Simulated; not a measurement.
**ZrPt3: response to strain**

ZrPt3 is deformed so: equal xx and yy strain of +1 %. What stress and forces result, by LAPW, PAW and all-electron datasets made for the crystal?

Method: DFT LDA, scalar-relativistic.

## 1. The system as given

It takes space group Pm-3m (No. 221, cubic). Conventional cell: a = 3.990 Å, b = 3.990 Å, c = 3.990 Å, α = 90.00°, β = 90.00°, γ = 90.00°. Zr (site symmetry m-3m) is surrounded by 12 Pt at 2.82 Å. Pt (site symmetry 4/mmm) has 4 Zr at 2.82 Å and 8 Pt at 2.82 Å in its first shell of neighbours.

As a file:

```cif
data_structure
_symmetry_space_group_name_H-M 'P 1'
_symmetry_Int_Tables_number 1
_cell_length_a 3.9900
_cell_length_b 3.9900
_cell_length_c 3.9900
_cell_angle_alpha 90.000
_cell_angle_beta 90.000
_cell_angle_gamma 90.000
_cell_volume 63.52
loop_
_atom_site_label
_atom_site_type_symbol
_atom_site_fract_x
_atom_site_fract_y
_atom_site_fract_z
_atom_site_occupancy
Zr1 Zr 0.00000 0.00000 0.00000 1
Pt1 Pt 0.00000 0.50000 0.50000 1
Pt2 Pt 0.50000 0.00000 0.50000 1
Pt3 Pt 0.50000 0.50000 0.00000 1
```

Atoms are numbered in the order of the input: Zr1, Pt2, Pt3, Pt4.

## 2. After the deformation

Space group Pm-3m before, P4/mmm after.

## 3. LAPW, all electrons

The input, input.yaml:

```yaml
crystal:
  lattice:
    - [4.0299, 0.0, 0.0]
    - [0.0, 4.0299, 0.0]
    - [0.0, 0.0, 3.99]
  atoms:
    - { symbol: Zr, position: [0.0, 0.0, 0.0] }
    - { symbol: Pt, position: [0.0, 0.5, 0.5] }
    - { symbol: Pt, position: [0.5, 0.0, 0.5] }
    - { symbol: Pt, position: [0.5, 0.5, 0.0] }
kpoints:
  mp_grid: { grid: [9, 9, 9] }
  band_path:
    path:
      - [0.0, 0.0, 0.0]
      - [0.0, 0.5, 0.0]
      - [0.5, 0.5, 0.0]
      - [0.0, 0.0, 0.0]
      - [0.0, 0.0, 0.5]
      - [0.0, 0.5, 0.5]
      - [0.5, 0.5, 0.5]
      - [0.0, 0.0, 0.5]
      - [0.0, 0.5, 0.0]
    npoints: 5
scf:
  occupations: { method: fermi_dirac, width: 0.08 }
hamiltonian:
  xc: lda
  pseudopotentials: { kind: all_electron, lapw: { basis_error: 0.001 } }
output:
  forces: true
  stress: true
  eigenvalues: true
```

Run with:

```
> dft run input.yaml --threads 1 --pin off --max-ram 4096MiB --backend cpu --events-out ev --progress --plain --runs-dir out
```

What it wrote (excerpt; [...] marks lines left out):

```text
LAPW: plane waves up to 8.204 Å⁻¹, error target 1.0e-3 eV per atom; small_component_spin mean_spin; Zr in spheres of 1.418 Å, 28 of its electrons in bands, Dirac shells []; Pt in spheres of 1.418 Å, 42 of its electrons in bands, Dirac shells []
[...]
Pseudopotentials: kind: all_electron
Pseudopotential: Zr, LAPW, valence charge 28, Koelling and Harmon's equation, gaussian nucleus
Pseudopotential: Pt, LAPW, valence charge 42, Koelling and Harmon's equation, gaussian nucleus
Functional definition: SPW92
[...]
Crystal: 4 atoms, lattice volume = 64.798 Å³
Basis set: ecut = 256.41325279286195 eV, 619 PW (Γ), exchange–correlation at level 2
Bands: 93, of which v1, the nominal top of the filled ones, is band 77 counted from 1 (76 counted from 0)
Symmetry: 16 space group operations
Space group: P4/mmm (ITA 123), of the structure as read, at distance tolerance 4.0e-5 Å
k-points: 75 of 729
[...]
SCF iter   1: F=—  HF=-1599865.664809 eV  |F-HF|=—  |Δ(HF+E_count)|=         —  Δρ=4.25e-2  dr2=1.88e0  ethr=1.22e-3  ⟨swp⟩=2.0  Hψ=42254  notcnv=0
[...]
the basis was enlarged: its passes take 925.4 KiB over the memory plan, 1 of 1 planned eigensolver slots
[...]
SCF iter  11: F=-1599863.569620 eV  HF=-1599863.569620 eV  |F-HF|=3.33e-8  |Δ(HF+E_count)|=   5.33e-8  Δρ=4.59e-6  dr2=1.71e-8  ethr=1.12e-10  ⟨swp⟩=2.0  Hψ=20522  notcnv=0
[...]
NSCF: frozen V_eff on 41 k-points
SCF converged after 11 iterations
Free energy (F): -1599863.569620 eV
[...]
E sigma→0 (E₀):  -1599863.562533 eV
Entropy (-TS):   -0.014173 eV (-3.543 meV/atom)
Fermi energy:    26.421409 eV
[...]
--- Forces (eV/Å), atoms counted from 1 ---
  atom   1  Zr    -0.00000000     0.00000000     0.00000000
  atom   2  Pt     0.00000000    -0.00000000     0.00000000
  atom   3  Pt    -0.00000000    -0.00000000     0.00000000
  atom   4  Pt     0.00000000     0.00000000     0.00000000
[...]
--- Stress (GPa, compression-positive) ---
       -8.805450       0.000000       0.000000
        0.000000      -8.805450       0.000000
        0.000000       0.000000      -7.075711
  P = ⅓ Tr σ = -8.2289 GPa (-82.289 kbar)
--- Band table (eV; the first three rows and the last of 75) ---
[...]
```

Wall time 3.6 min (1 thread of Arm Neoverse V2, shared host); peak memory 1.1 GiB.

This run gives: pressure -8.23 GPa; no gap.

## 4. PAW on the default files

The input, input.yaml:

```yaml
crystal:
  lattice:
    - [4.0299, 0.0, 0.0]
    - [0.0, 4.0299, 0.0]
    - [0.0, 0.0, 3.99]
  atoms:
    - { symbol: Zr, position: [0.0, 0.0, 0.0] }
    - { symbol: Pt, position: [0.0, 0.5, 0.5] }
    - { symbol: Pt, position: [0.5, 0.0, 0.5] }
    - { symbol: Pt, position: [0.5, 0.5, 0.0] }
kpoints:
  mp_grid: { grid: [9, 9, 9] }
scf:
  occupations: { method: fermi_dirac, width: 0.08 }
hamiltonian:
  xc: lda
  pseudopotentials: { kind: paw }
output:
  forces: true
  stress: true
  eigenvalues: true
  efg: { contact_densities: true }
```

Run with:

```
> dft run input.yaml --threads 1 --pin off --max-ram 4096MiB --backend cpu --events-out ev --progress --plain --runs-dir out
```

What it wrote (excerpt; [...] marks lines left out):

```text
Zr, Pt: output.efg is read without spin–orbit coupling, which moves field gradients at and beside such atoms by some per cent and up to a factor of two; PAW files take it under magnetization.noncollinear and magnetization.spin_orbit
[...]
Pseudopotentials: kind: paw
Pseudopotential: Zr, paw, valence charge 12, recommended cutoff 420 eV (normal)
Pseudopotential: Pt, paw, valence charge 18, recommended cutoff 420 eV (normal)
[... 1 set-up line as earlier in the session ...]
[...]
Crystal: 4 atoms, lattice volume = 64.798 Å³
Basis set: ecut = 420 eV, 1285 PW (Γ)
Bands: 40, of which v1, the nominal top of the filled ones, is band 33 counted from 1 (32 counted from 0)
[... 2 set-up lines as earlier in the session ...]
k-points: 75 of 729
[...]
--- Stress (GPa, compression-positive) ---
       -8.823480       0.000000       0.000000
        0.000000      -8.823480       0.000000
        0.000000       0.000000      -7.093505
  P = ⅓ Tr σ = -8.2468 GPa (-82.468 kbar)
--- PAW observables at the nuclei: V_zz in 10²¹ V/m², potentials from the cell's mean, atoms counted from 1 ---
  atom   1  Zr V_zz =    -0.061629   η = 0.0000   by run symmetry: allowed
            electrostatic potential = -5938.132962 V   contact ρ = 488389.562192 e/Å³
  atom   2  Pt V_zz =    -7.588242   η = 0.2268   by run symmetry: allowed
            electrostatic potential = -16126.413489 V   contact ρ = 12038621.509074 e/Å³
  atom   3  Pt V_zz =    -7.588242   η = 0.2268   by run symmetry: allowed
            electrostatic potential = -16126.413489 V   contact ρ = 12038621.509074 e/Å³
  atom   4  Pt V_zz =    -7.663112   η = 0.0000   by run symmetry: allowed
            electrostatic potential = -16126.441565 V   contact ρ = 12038617.667336 e/Å³
--- Band table (eV; the first three rows and the last of 75) ---
[...]
```

Wall time 11 s (1 thread of Arm Neoverse V2, shared host); peak memory 0.47 GiB.

In short: pressure -8.25 GPa; no gap; Vzz Zr1 -0.06 (η = 0.00), Pt2 -7.59 (η = 0.23), Pt4 -7.66 (η = 0.00) (10²¹ V/m²).

## 5. Datasets made for this crystal

input.yaml, as its differences from that of step 4:

```diff
@@ -16,3 +16,3 @@
   xc: lda
-  pseudopotentials: { kind: paw }
+  pseudopotentials: { kind: all_electron, datasets: crystal }
 output:
```

Run with:

```
> dft run input.yaml --threads 1 --pin off --max-ram 4096MiB --backend cpu --events-out ev --progress --plain --runs-dir out
```

What it wrote (excerpt; [...] marks lines left out):

```text
[...]
band count auto-derived: 41 (N_el = 66.0; filled up to band 33; 40 by the electrons, moments and atoms)
Zr, Pt: output.efg is read without spin–orbit coupling, which moves field gradients at and beside such atoms by some per cent and up to a factor of two; PAW files take it under magnetization.noncollinear and magnetization.spin_orbit
[...]
[... 1 set-up line as earlier in the session ...]
Pseudopotential: Zr, paw, valence charge 12, recommended cutoff 260 eV (normal), Koelling and Harmon's equation, gaussian nucleus
Pseudopotential: Pt, paw, valence charge 18, recommended cutoff 260 eV (normal), Koelling and Harmon's equation, gaussian nucleus
[... 1 set-up line as earlier in the session ...]
[...]
Crystal: 4 atoms, lattice volume = 64.798 Å³
Basis set: ecut = 260 eV, 619 PW (Γ)
Bands: 41, of which v1, the nominal top of the filled ones, is band 33 counted from 1 (32 counted from 0)
[...]
--- Stress (GPa, compression-positive) ---
       -8.804392       0.000000       0.000000
        0.000000      -8.804392       0.000000
        0.000000       0.000000      -7.074881
  P = ⅓ Tr σ = -8.2279 GPa (-82.279 kbar)
--- PAW observables at the nuclei: V_zz in 10²¹ V/m², potentials from the cell's mean, atoms counted from 1 ---
  atom   1  Zr V_zz =    -0.066511   η = 0.0000   by run symmetry: allowed
            electrostatic potential = -5934.077356 V   contact ρ = 488446.395877 e/Å³
  atom   2  Pt V_zz =    -7.547991   η = 0.2347   by run symmetry: allowed
            electrostatic potential = -16119.985082 V   contact ρ = 12031260.463961 e/Å³
  atom   3  Pt V_zz =    -7.547991   η = 0.2347   by run symmetry: allowed
            electrostatic potential = -16119.985081 V   contact ρ = 12031260.463950 e/Å³
  atom   4  Pt V_zz =    -7.634955   η = 0.0000   by run symmetry: allowed
            electrostatic potential = -16120.012617 V   contact ρ = 12031256.614739 e/Å³
--- Band table (eV; the first three rows and the last of 75) ---
[...]
```

Run time: 45 s. Hardware: 1 thread of Arm Neoverse V2, shared host; peak memory 0.99 GiB.

Read from it: pressure -8.23 GPa; no gap; Vzz Zr1 -0.07 (η = 0.00), Pt2 -7.55 (η = 0.23), Pt4 -7.63 (η = 0.00) (10²¹ V/m²).

## 6. Stress and forces compared

Stress (GPa, compression positive):

```csv
method,xx,yy,zz,yz,xz,xy
LAPW,-8.81,-8.81,-7.08,0.00,0.00,0.00
PAW,-8.82,-8.82,-7.09,0.00,0.00,0.00
crystal datasets,-8.80,-8.80,-7.07,0.00,0.00,0.00
```

| method | pressure (GPa) | Vzz Zr1 (10²¹ V/m²) | Vzz Pt2 (10²¹ V/m²) | Vzz Pt4 (10²¹ V/m²) | SCF cycles, by the record's count |
| --- | --- | --- | --- | --- | --- |
| LAPW | -8.23 | – | – | – | 11 |
| PAW | -8.25 | -0.06 | -7.59 | -7.66 | 6 |
| crystal datasets | -8.23 | -0.07 | -7.55 | -7.63 | 11 |

## 7. Results

| quantity | value |
| --- | --- |
| pressure | LAPW -8.23, PAW -8.25, crystal datasets -8.23 GPa |
| largest shear or deviatoric stress (LAPW) | 1.15 GPa |

What this shows: The largest part of the stress beyond the pressure is 1.15 GPa in size, in the zz component; the atoms are carried along and not relaxed. No run of the undeformed cell stands beside it, so pressure and stress hold what the given cell had before the change, as far as its symmetry allows. PAW: stress within 0.02 GPa of LAPW. Crystal datasets: stress within 0.01 GPa of LAPW. Spin-orbit coupling is left out, though the cell holds Pt; in elements this heavy it can shift bands and gaps by tenths of an eV.
